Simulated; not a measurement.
# CH₇BGaNO: one molecule under many settings

How do the results and run time of CH₇BGaNO respond when the settings are drawn wide?

Method: the settings change from run to run; program: unnamed code, Gaussian basis.

## 1. The geometry

An earlier PBE0-D4 in a triple-zeta def2 set relaxation fixed the geometry.

SMILES `C[BH][Ga]([NH2])[OH]`, 12 atoms, charge 0, spin multiplicity 1.

Atoms are counted from 1 here; the program's logs count them from 0.

Bond lengths: C1–B2 1.551 Å, C1–H6 1.091 Å, C1–H7 1.093 Å, C1–H8 1.106 Å, B2–Ga3 2.086 Å, B2–H9 1.201 Å, Ga3–N4 1.825 Å, Ga3–O5 1.803 Å, N4–H10 1.006 Å, N4–H11 1.005 Å, O5–H12 0.959 Å. Angles: B2–C1–H6 116.6°, B2–C1–H7 114.5°, B2–C1–H8 102.7°, H6–C1–H7 110.3°, H6–C1–H8 106.1°, H7–C1–H8 105.3°, C1–B2–Ga3 123.1°, C1–B2–H9 117.9°, Ga3–B2–H9 118.9°, B2–Ga3–N4 128.1°, B2–Ga3–O5 118.1°, N4–Ga3–O5 113.8°, Ga3–N4–H10 124.5°, Ga3–N4–H11 123.8°, H10–N4–H11 111.4°, Ga3–O5–H12 114.4°.

## 2. B97/def2-TZVPD

This run has atoms shaken by 0.15 Å, a grid of angular degree 47.

The input, in.yaml:

```yaml
crystal:
  periodic: [false, false, false]
  atoms:
    - {symbol: C, position_ang: [1.124077, 1.899397, -0.430421]}
    - {symbol: B, position_ang: [1.288079, 0.327242, -0.302623]}
    - {symbol: Ga, position_ang: [-0.671738, -0.897077, -0.293362]}
    - {symbol: N, position_ang: [-1.262695, -1.637158, 1.081701]}
    - {symbol: O, position_ang: [-1.612684, -0.705685, -1.749341]}
    - {symbol: H, position_ang: [0.526203, 2.453663, -0.516581]}
    - {symbol: H, position_ang: [2.254115, 2.193192, -0.921490]}
    - {symbol: H, position_ang: [1.172954, 2.187186, 0.795015]}
    - {symbol: H, position_ang: [2.344128, -0.422210, 0.048979]}
    - {symbol: H, position_ang: [-2.102947, -2.171982, 1.031861]}
    - {symbol: H, position_ang: [-1.251074, -1.833073, 2.218920]}
    - {symbol: H, position_ang: [-2.416011, -1.069009, -1.454419]}
basis:
  gaussian: {orbitals: def2-TZVPD, final_grid: {core_spheres: 20, valence_spheres: 16, degree: 47}}
hamiltonian: {xc: {name: B97}}
output: {forces: true}
```

Started as:

```sh
dft run in.yaml --threads 2 --pin off --events-out ev --progress --plain --max-ram 22528MiB --backend cpu
```

Log:

```text
Functional definition: B97
  name "B97"
  cite "Becke, J. Chem. Phys. 107, 8554 (1997) doi:10.1063/1.475007"
  parameter cx = 0.1943
  parameter cx0 = 0.8094
  parameter cx1 = 0.5073
  parameter cx2 = 0.7481
  parameter css0 = 0.1737
  parameter css1 = 2.3487
  parameter css2 = -2.4868
  parameter cos0 = 0.9454
  parameter cos1 = 0.7471
  parameter cos2 = -4.5961
  exchange = spin_sum(e_x_unif_s*poly(b97_u_x, cx0, cx1, cx2)) + cx*exact_x
  correlation = spin_sum(e_c_pw_same_spin*poly(b97_u_same, css0, css1, css2))
      + integral(e_c_pw_opposite_spin*poly(b97_u_opposite, cos0, cos1, cos2))
1478 factors; their error is unknown
mean field evaluation 1: about -57716.0584 eV, gradient 1.0e2 eV
mean field evaluation 2: about -57674.6002 eV, gradient 1.7e2 eV
mean field evaluation 4: about -57735.6277 eV, gradient 1.4e1 eV
mean field evaluation 8: about -57736.0370 eV, gradient 2.5e-1 eV
mean field evaluation 16: about -57736.1556 eV, gradient 2.6e-4 eV
mean field -57736.15562868 eV, -2121.7645843821 hartree, gradient 1.9e-5 eV, S^2 0.000000; 0 other end points of the search recorded, 0 dependent functions left out
the calculation of the forces begins
reference -57736.15567147 eV, -2121.7645859548 hartree; 32, 32 occupied and 236, 236 virtual orbitals, 1478 factors
Total energy: -57736.15567147 eV, -2121.7645859548 hartree
Atom 0 at     1.124077     1.899397    -0.430421 Å, force    20.021863   -13.529401     5.124871 eV/Å
Atom 1 at     1.288079     0.327242    -0.302623 Å, force    -1.385177    -1.515494     0.821932 eV/Å
Atom 2 at    -0.671738    -0.897077    -0.293362 Å, force     5.594880     3.728252    -2.260551 eV/Å
Atom 3 at    -1.262695    -1.637158     1.081701 Å, force    -2.760238    -3.705769     8.768826 eV/Å
Atom 4 at    -1.612684    -0.705685    -1.749341 Å, force     0.272531     0.357307    -1.455348 eV/Å
Atom 5 at     0.526203     2.453663    -0.516581 Å, force   -15.996619    13.301800    -4.249181 eV/Å
Atom 6 at     2.254115     2.193192    -0.921490 Å, force    -3.097034     0.133852     1.446040 eV/Å
Atom 7 at     1.172954     2.187186     0.795015 Å, force     0.944217    -1.029256    -2.206539 eV/Å
Atom 8 at     2.344128    -0.422210     0.048979 Å, force    -1.435888     1.984725    -0.851450 eV/Å
Atom 9 at    -2.102947    -2.171982     1.031861 Å, force    -1.137316    -0.468217    -1.085229 eV/Å
Atom 10 at    -1.251074    -1.833073     2.218920 Å, force     1.324441     1.447442    -3.824390 eV/Å
Atom 11 at    -2.416011    -1.069009    -1.454419 Å, force    -2.345661    -0.705241    -0.228981 eV/Å
Dipole moment:    -0.187897    -0.101515     0.493364 e Å
```

Run time: 13 s. Hardware: 2 threads of AMD EPYC 7R13, shared host; peak memory 0.94 GiB.

Largest force 24.702 eV/Å, dipole 2.58 D.

## 3. revPBE0/6-31G

The input, in.yaml:

```yaml
crystal:
  periodic: [false, false, false]
  atoms:
    - {symbol: C, position_ang: [1.338311, 1.821528, -0.217447]}
    - {symbol: B, position_ang: [1.244198, 0.274664, -0.162863]}
    - {symbol: Ga, position_ang: [-0.568450, -0.757883, -0.179917]}
    - {symbol: N, position_ang: [-1.339862, -1.701815, 1.178524]}
    - {symbol: O, position_ang: [-1.538414, -0.744678, -1.699767]}
    - {symbol: H, position_ang: [0.482286, 2.347374, -0.642205]}
    - {symbol: H, position_ang: [2.268118, 2.204964, -0.644999]}
    - {symbol: H, position_ang: [1.370896, 2.101288, 0.852458]}
    - {symbol: H, position_ang: [2.265184, -0.347238, -0.046099]}
    - {symbol: H, position_ang: [-2.255529, -2.116539, 1.136596]}
    - {symbol: H, position_ang: [-0.930229, -1.806517, 2.090767]}
    - {symbol: H, position_ang: [-2.336507, -1.275158, -1.665038]}
basis:
  gaussian: {orbitals: 6-31G}
hamiltonian: {xc: {name: revPBE0}}
```

Same command.

Log:

```text
Functional definition: revPBE0
  name "revPBE0"
  cite "Zhang & Yang, Phys. Rev. Lett. 80, 890 (1998) doi:10.1103/PhysRevLett.80.890"
  cite "Adamo & Barone, J. Chem. Phys. 110, 6158 (1999) doi:10.1063/1.478522"
  cite "Perdew, Burke & Ernzerhof, Phys. Rev. Lett. 77, 3865 (1996) doi:10.1103/PhysRevLett.77.3865"
  parameter a = 0.25
  parameter kappa = 1.245
  parameter beta = 0.06672455060314922
  exchange = (1 - a)*pbe_x(kappa = kappa, mu = beta*pi^2/3) + a*exact_x
  correlation = pbe_c(beta = beta)
941 factors; integrals over basis functions are off by at most 2.8e-4 eV
mean field evaluation 1: about -57714.0685 eV, gradient 8.0e1 eV
mean field evaluation 2: about -57695.3911 eV, gradient 1.2e2 eV
mean field evaluation 4: about -57726.5344 eV, gradient 5.7e0 eV
mean field evaluation 8: about -57726.7545 eV, gradient 7.6e-1 eV
mean field evaluation 16: about -57726.7562 eV, gradient 1.2e-4 eV
mean field -57726.75620324 eV, -2121.4191618684 hartree, gradient 2.8e-5 eV, S^2 0.000000; 0 other end points of the search recorded, 0 dependent functions left out
reference -57726.75625028 eV, -2121.4191635969 hartree; 32, 32 occupied and 47, 47 virtual orbitals, 941 factors
Total energy: -57726.75625028 eV, -2121.4191635969 hartree
```

Wall time 1.9 s (2 threads of AMD EPYC 7R13, shared host).

## 4. B2PLYP/ANO-RCC-VTZP

Options: atoms shaken by 0.03 Å.

The input, in.yaml:

```yaml
crystal:
  periodic: [false, false, false]
  atoms:
    - {symbol: C, position_ang: [1.330293, 1.866190, -0.220039]}
    - {symbol: B, position_ang: [1.234830, 0.259962, -0.165258]}
    - {symbol: Ga, position_ang: [-0.554330, -0.782692, -0.200538]}
    - {symbol: N, position_ang: [-1.314021, -1.738718, 1.172520]}
    - {symbol: O, position_ang: [-1.521746, -0.698563, -1.693628]}
    - {symbol: H, position_ang: [0.534105, 2.401141, -0.674405]}
    - {symbol: H, position_ang: [2.256182, 2.245866, -0.641301]}
    - {symbol: H, position_ang: [1.368931, 2.125948, 0.870129]}
    - {symbol: H, position_ang: [2.239412, -0.343119, -0.040012]}
    - {symbol: H, position_ang: [-2.258863, -2.117733, 1.159663]}
    - {symbol: H, position_ang: [-0.947809, -1.830447, 2.089246]}
    - {symbol: H, position_ang: [-2.338096, -1.261786, -1.650975]}
basis:
  gaussian: {orbitals: ANO-RCC-VTZP}
hamiltonian: {xc: {name: B2PLYP}}
output: {forces: true}
```

Same command.

Log:

```text
Functional definition: B2PLYP
  name "B2PLYP"
  cite "Grimme, J. Chem. Phys. 124, 034108 (2006) doi:10.1063/1.2148954"
  cite "Becke, Phys. Rev. A 38, 3098 (1988) doi:10.1103/PhysRevA.38.3098"
  cite "Lee, Yang & Parr, Phys. Rev. B 37, 785 (1988) doi:10.1103/PhysRevB.37.785"
  parameter a = 0.53
  parameter c = 0.27
  exchange = (1 - a)*b88_x + a*exact_x
  correlation = (1 - c)*lyp_c + c*(mp2_os + mp2_ss)
1547 factors; integrals over basis functions are off by at most 1.2e-3 eV
mean field evaluation 1: about -58230.9137 eV, gradient 8.1e1 eV
mean field evaluation 2: about -58231.1188 eV, gradient 8.0e1 eV
mean field evaluation 4: about -58242.8443 eV, gradient 1.2e1 eV
mean field evaluation 8: about -58243.0822 eV, gradient 1.2e0 eV
mean field evaluation 16: about -58243.0849 eV, gradient 5.8e-4 eV
mean field -58243.08489845 eV, -2140.3938914371 hartree, gradient 9.5e-7 eV, S^2 0.000000; 0 other end points of the search recorded, 0 dependent functions left out
13 core orbitals not correlated: weight in the atoms' cores, before any rotation towards them, 1.000 or more for the frozen orbitals, at most 0.000 for the correlated occupied ones
reference -58243.08511756 eV, -2140.3938994895 hartree; 19, 19 occupied and 229, 229 virtual orbitals, 1547 factors
second order -39.92193359 eV of doubles, -0.00000000 eV of singles
the calculation of the forces begins
Total energy: -58253.86403963 eV, -2140.7900175693 hartree
Relativity: scalar
Atom 0 at     1.330293     1.866190    -0.220039 Å, force     0.702899    -1.368969     0.867201 eV/Å
Atom 1 at     1.234830     0.259962    -0.165258 Å, force    -0.161793     1.265787    -0.174281 eV/Å
Atom 2 at    -0.554330    -0.782692    -0.200538 Å, force     0.206834     0.040070     0.765232 eV/Å
Atom 3 at    -1.314021    -1.738718     1.172520 Å, force    -0.782751    -0.105106    -0.754742 eV/Å
Atom 4 at    -1.521746    -0.698563    -1.693628 Å, force    -1.565881    -0.971574    -0.282530 eV/Å
Atom 5 at     0.534105     2.401141    -0.674405 Å, force    -0.899020     0.295516    -0.180460 eV/Å
Atom 6 at     2.256182     2.245866    -0.641301 Å, force     0.239144    -0.121294     0.029248 eV/Å
Atom 7 at     1.368931     2.125948     0.870129 Å, force    -0.109889    -0.025300    -0.582464 eV/Å
Atom 8 at     2.239412    -0.343119    -0.040012 Å, force     0.299469    -0.123580     0.053914 eV/Å
Atom 9 at    -2.258863    -2.117733     1.159663 Å, force     0.427180     0.213653    -0.165665 eV/Å
Atom 10 at    -0.947809    -1.830447     2.089246 Å, force     0.461956     0.030842     0.581889 eV/Å
Atom 11 at    -2.338096    -1.261786    -1.650975 Å, force     1.181852     0.869954    -0.157341 eV/Å
Dipole moment:     0.042854    -0.013802     0.387597 e Å
```

It took 59 s on 2 threads of AMD EPYC 7R13, shared host; peak memory 1.2 GiB.

Largest force 1.864 eV/Å, dipole 1.87 D.

## 5. CAM-B3LYP/x2c-TZVPPall

Set apart from the defaults: atoms shaken by 0.03 Å, relativity set to scalar, the search for lower states set to light.

The input, in.yaml:

```yaml
crystal:
  periodic: [false, false, false]
  atoms:
    - {symbol: C, position_ang: [1.403054, 1.823561, -0.291811]}
    - {symbol: B, position_ang: [1.261321, 0.292367, -0.180224]}
    - {symbol: Ga, position_ang: [-0.589803, -0.740254, -0.184155]}
    - {symbol: N, position_ang: [-1.341838, -1.692288, 1.193361]}
    - {symbol: O, position_ang: [-1.510050, -0.743179, -1.638701]}
    - {symbol: H, position_ang: [0.508259, 2.397297, -0.567453]}
    - {symbol: H, position_ang: [2.270487, 2.164187, -0.644042]}
    - {symbol: H, position_ang: [1.393231, 2.101604, 0.878138]}
    - {symbol: H, position_ang: [2.269915, -0.314747, -0.066795]}
    - {symbol: H, position_ang: [-2.257790, -2.162453, 1.157762]}
    - {symbol: H, position_ang: [-0.919333, -1.761623, 2.076348]}
    - {symbol: H, position_ang: [-2.383887, -1.300795, -1.620207]}
basis:
  gaussian: {orbitals: x2c-TZVPPall}
hamiltonian: {xc: {name: CAM-B3LYP}, pseudopotentials: {relativity: scalar}}
scf: {lower_state_search: light}
```

Launched as before.

Log:

```text
Functional definition: CAM-B3LYP
  name "CAM-B3LYP"
  cite "Yanai, Tew & Handy, Chem. Phys. Lett. 393, 51 (2004) doi:10.1016/j.cplett.2004.06.011"
  cite "Iikura, Tsuneda, Yanai & Hirao, J. Chem. Phys. 115, 3540 (2001) doi:10.1063/1.1383587"
  cite "Becke, Phys. Rev. A 38, 3098 (1988) doi:10.1103/PhysRevA.38.3098"
  cite "Lee, Yang & Parr, Phys. Rev. B 37, 785 (1988) doi:10.1103/PhysRevB.37.785"
  cite "Vosko, Wilk & Nusair, Can. J. Phys. 58, 1200 (1980) doi:10.1139/p80-159"
  parameter alpha = 0.19
  parameter beta = 0.46
  parameter omega = 0.33/bohr
  parameter ac = 0.81
  # Exact exchange under (alpha + beta erf(omega r))/r, Becke's under what is left of 1/r.
  exchange = (1 - alpha - beta)*b88_x + beta*b88_x_sr(omega) + alpha*exact_x + beta*exact_x_lr(omega)
  correlation = (1 - ac)*vwn5_c + ac*lyp_c
1469 factors; their error is unknown
389 factors; integrals over basis functions are off by at most 1.0e-5 eV
mean field evaluation 1: about -58251.6977 eV, gradient 9.2e1 eV
mean field evaluation 2: about -58241.1280 eV, gradient 1.2e2 eV
mean field evaluation 4: about -58266.4103 eV, gradient 4.8e0 eV
mean field evaluation 8: about -58266.4562 eV, gradient 2.9e-1 eV
mean field evaluation 16: about -58266.5892 eV, gradient 3.2e-4 eV
mean field -58266.58916255 eV, -2141.2576572111 hartree, gradient 3.4e-5 eV, S^2 0.000000; 0 other end points of the search recorded, 0 dependent functions left out
reference -58266.58930656 eV, -2141.2576625035 hartree; 32, 32 occupied and 238, 238 virtual orbitals, 1469 factors
Total energy: -58266.58930656 eV, -2141.2576625035 hartree
Relativity: scalar
```

It took 6 s on 2 threads of AMD EPYC 7R13, shared host; peak memory 0.7 GiB.

## 6. wB97/def2-mTZVP

Options: charge +1, multiplicity 2, a grid of angular degree 47, high accuracy.

The input, in.yaml:

```yaml
crystal:
  periodic: [false, false, false]
  atoms:
    - {symbol: C, position_ang: [1.338311, 1.821528, -0.217447]}
    - {symbol: B, position_ang: [1.244198, 0.274664, -0.162863]}
    - {symbol: Ga, position_ang: [-0.568450, -0.757883, -0.179917]}
    - {symbol: N, position_ang: [-1.339862, -1.701815, 1.178524]}
    - {symbol: O, position_ang: [-1.538414, -0.744678, -1.699767]}
    - {symbol: H, position_ang: [0.482286, 2.347374, -0.642205]}
    - {symbol: H, position_ang: [2.268118, 2.204964, -0.644999]}
    - {symbol: H, position_ang: [1.370896, 2.101288, 0.852458]}
    - {symbol: H, position_ang: [2.265184, -0.347238, -0.046099]}
    - {symbol: H, position_ang: [-2.255529, -2.116539, 1.136596]}
    - {symbol: H, position_ang: [-0.930229, -1.806517, 2.090767]}
    - {symbol: H, position_ang: [-2.336507, -1.275158, -1.665038]}
basis:
  gaussian: {orbitals: def2-mTZVP, final_grid: {core_spheres: 20, valence_spheres: 16, degree: 47}}
total_charge: 1
magnetization: {spin_polarized: true, initial_magnetization: 1}
hamiltonian: {xc: {name: wB97}}
accuracy: high
output: {forces: true}
```

Same command.

Log:

```text
Functional definition: wB97
  name "wB97"
  cite "Chai & Head-Gordon, J. Chem. Phys. 128, 084106 (2008) doi:10.1063/1.2834918"
  cite "Becke, J. Chem. Phys. 107, 8554 (1997) doi:10.1063/1.475007"
  parameter omega = 0.4/bohr
  parameter cx1 = 1.13116
  parameter cx2 = -2.74915
  parameter cx3 = 12.0900
  parameter cx4 = -5.71642
  parameter css1 = -2.55352
  parameter css2 = 11.8926
  parameter css3 = -26.9452
  parameter css4 = 17.0927
  parameter cos1 = 3.99051
  parameter cos2 = -17.0066
  parameter cos3 = 1.07292
  parameter cos4 = 8.88211
  # The coefficients of nought are those of the uniform gas.
  exchange = spin_sum(e_x_unif_sr(omega)*poly(b97_u_x, 1, cx1, cx2, cx3, cx4)) + exact_x_lr(omega)
  correlation = spin_sum(e_c_pw_same_spin*poly(b97_u_same, 1, css1, css2, css3, css4))
      + integral(e_c_pw_opposite_spin*poly(b97_u_opposite, 1, cos1, cos2, cos3, cos4))
2817 factors; integrals over basis functions are off by at most 1.2e-8 eV
763 factors; integrals over basis functions are off by at most 1.1e-8 eV
mean field evaluation 1: about -57720.0061 eV, gradient 7.2e1 eV
mean field evaluation 2: about -57700.8377 eV, gradient 9.7e1 eV
mean field evaluation 4: about -57738.0765 eV, gradient 5.6e0 eV
mean field evaluation 8: about -57738.2786 eV, gradient 5.7e-1 eV
mean field evaluation 16: about -57738.5231 eV, gradient 2.0e0 eV
mean field evaluation 32: about -57738.0864 eV, gradient 7.4e0 eV
mean field -57738.78632859 eV, -2121.8612608207 hartree, gradient 1.8e-8 eV, S^2 0.756092; 2 other end points of the search recorded, 0 dependent functions left out
the calculation of the forces begins
reference -57738.78632731 eV, -2121.8612607737 hartree; 32, 31 occupied and 106, 107 virtual orbitals, 2817 factors
Total energy: -57738.78632731 eV, -2121.8612607737 hartree
Atom 0 at     1.338311     1.821528    -0.217447 Å, force    -0.294786    -0.112394     0.001989 eV/Å
Atom 1 at     1.244198     0.274664    -0.162863 Å, force     0.622192     0.218597     0.291279 eV/Å
Atom 2 at    -0.568450    -0.757883    -0.179917 Å, force     1.672376     2.291344    -3.574544 eV/Å
Atom 3 at    -1.339862    -1.701815     1.178524 Å, force    -1.156963    -1.277917     1.464061 eV/Å
Atom 4 at    -1.538414    -0.744678    -1.699767 Å, force     0.412118    -0.256456     1.353811 eV/Å
Atom 5 at     0.482286     2.347374    -0.642205 Å, force     0.036028     0.071579    -0.004081 eV/Å
Atom 6 at     2.268118     2.204964    -0.644999 Å, force    -0.055920    -0.095995    -0.002194 eV/Å
Atom 7 at     1.370896     2.101288     0.852458 Å, force     0.020098     0.046850    -0.019378 eV/Å
Atom 8 at     2.265184    -0.347238    -0.046099 Å, force    -0.263661    -0.138443    -0.059585 eV/Å
Atom 9 at    -2.255529    -2.116539     1.136596 Å, force    -0.839360    -0.384425     0.139431 eV/Å
Atom 10 at    -0.930229    -1.806517     2.090767 Å, force     0.306761    -0.196816     0.837625 eV/Å
Atom 11 at    -2.336507    -1.275158    -1.665038 Å, force    -0.458883    -0.165923    -0.428412 eV/Å
Dipole moment:    -0.571979    -0.804173     1.258192 e Å
```

It took 18 s on 2 threads of AMD EPYC 7R13, shared host; peak memory 0.8 GiB.

Largest force 4.563 eV/Å, ⟨S²⟩ 0.756.

## 7. PBE0/def2-mTZVP

Options: a point charge of -1.00 e beside it, the search for lower states set to full.

in.yaml: that of step 6 with these lines changed.

```diff
@@ -16,7 +16,5 @@
 basis:
-  gaussian: {orbitals: def2-mTZVP, final_grid: {core_spheres: 20, valence_spheres: 16, degree: 47}}
-total_charge: 1
-magnetization: {spin_polarized: true, initial_magnetization: 1}
-hamiltonian: {xc: {name: wB97}}
-accuracy: high
+  gaussian: {orbitals: def2-mTZVP, point_charges: [{charge: -1.00, position_ang: [4.835, -0.355, 0.673]}]}
+hamiltonian: {xc: {name: PBE0}}
+scf: {lower_state_search: full}
 output: {forces: true}
```

Launched as before.

Log:

```text
Functional definition: PBE0
  name "PBE0"
  cite "Adamo & Barone, J. Chem. Phys. 110, 6158 (1999) doi:10.1063/1.478522"
  cite "Perdew, Burke & Ernzerhof, Phys. Rev. Lett. 77, 3865 (1996) doi:10.1103/PhysRevLett.77.3865"
  parent pbe
  parameter a = 0.25
  parameter kappa = 0.804
  parameter beta = 0.06672455060314922
  exchange = (1 - a)*pbe_x(kappa = kappa, mu = beta*pi^2/3) + a*exact_x
  correlation = pbe_c(beta = beta)
1301 factors; integrals over basis functions are off by at most 1.1e-3 eV
mean field evaluation 1: about -57714.8787 eV, gradient 9.7e1 eV
mean field evaluation 2: about -57715.0037 eV, gradient 9.7e1 eV
mean field evaluation 4: about -57731.0882 eV, gradient 2.0e1 eV
mean field evaluation 8: about -57731.8898 eV, gradient 5.2e-1 eV
mean field evaluation 16: about -57731.9066 eV, gradient 9.2e-5 eV
mean field evaluation 32: about -57731.8783 eV, gradient 1.7e0 eV
mean field -57731.90656053 eV, -2121.6084340077 hartree, gradient 2.2e-5 eV, S^2 0.000000; 2 other end points of the search recorded, 0 dependent functions left out
the calculation of the forces begins
reference -57731.90659712 eV, -2121.6084353524 hartree; 32, 32 occupied and 106, 106 virtual orbitals, 1301 factors
Total energy: -57731.90659712 eV, -2121.6084353524 hartree
Atom 0 at     1.338311     1.821528    -0.217447 Å, force    -0.138688     0.121975     0.022251 eV/Å
Atom 1 at     1.244198     0.274664    -0.162863 Å, force     0.470495    -0.191638     0.034028 eV/Å
Atom 2 at    -0.568450    -0.757883    -0.179917 Å, force     0.584449     0.322189     0.094807 eV/Å
Atom 3 at    -1.339862    -1.701815     1.178524 Å, force    -0.278241    -0.122900     0.036377 eV/Å
Atom 4 at    -1.538414    -0.744678    -1.699767 Å, force    -0.241349    -0.007934    -0.260197 eV/Å
Atom 5 at     0.482286     2.347374    -0.642205 Å, force    -0.062631     0.083862    -0.030038 eV/Å
Atom 6 at     2.268118     2.204964    -0.644999 Å, force     0.038715    -0.111148     0.052475 eV/Å
Atom 7 at     1.370896     2.101288     0.852458 Å, force     0.069342     0.005329    -0.024181 eV/Å
Atom 8 at     2.265184    -0.347238    -0.046099 Å, force    -0.086579     0.086263    -0.008424 eV/Å
Atom 9 at    -2.255529    -2.116539     1.136596 Å, force    -0.127007    -0.093786     0.047378 eV/Å
Atom 10 at    -0.930229    -1.806517     2.090767 Å, force     0.097089    -0.018560     0.096846 eV/Å
Atom 11 at    -2.336507    -1.275158    -1.665038 Å, force    -0.154735    -0.107387    -0.039281 eV/Å
Dipole moment:     0.442313    -0.015722     0.485015 e Å
```

It took 4.4 s on 2 threads of AMD EPYC 7R13, shared host.

Largest force 0.674 eV/Å, dipole 3.15 D.

[end of part 1 of 2]
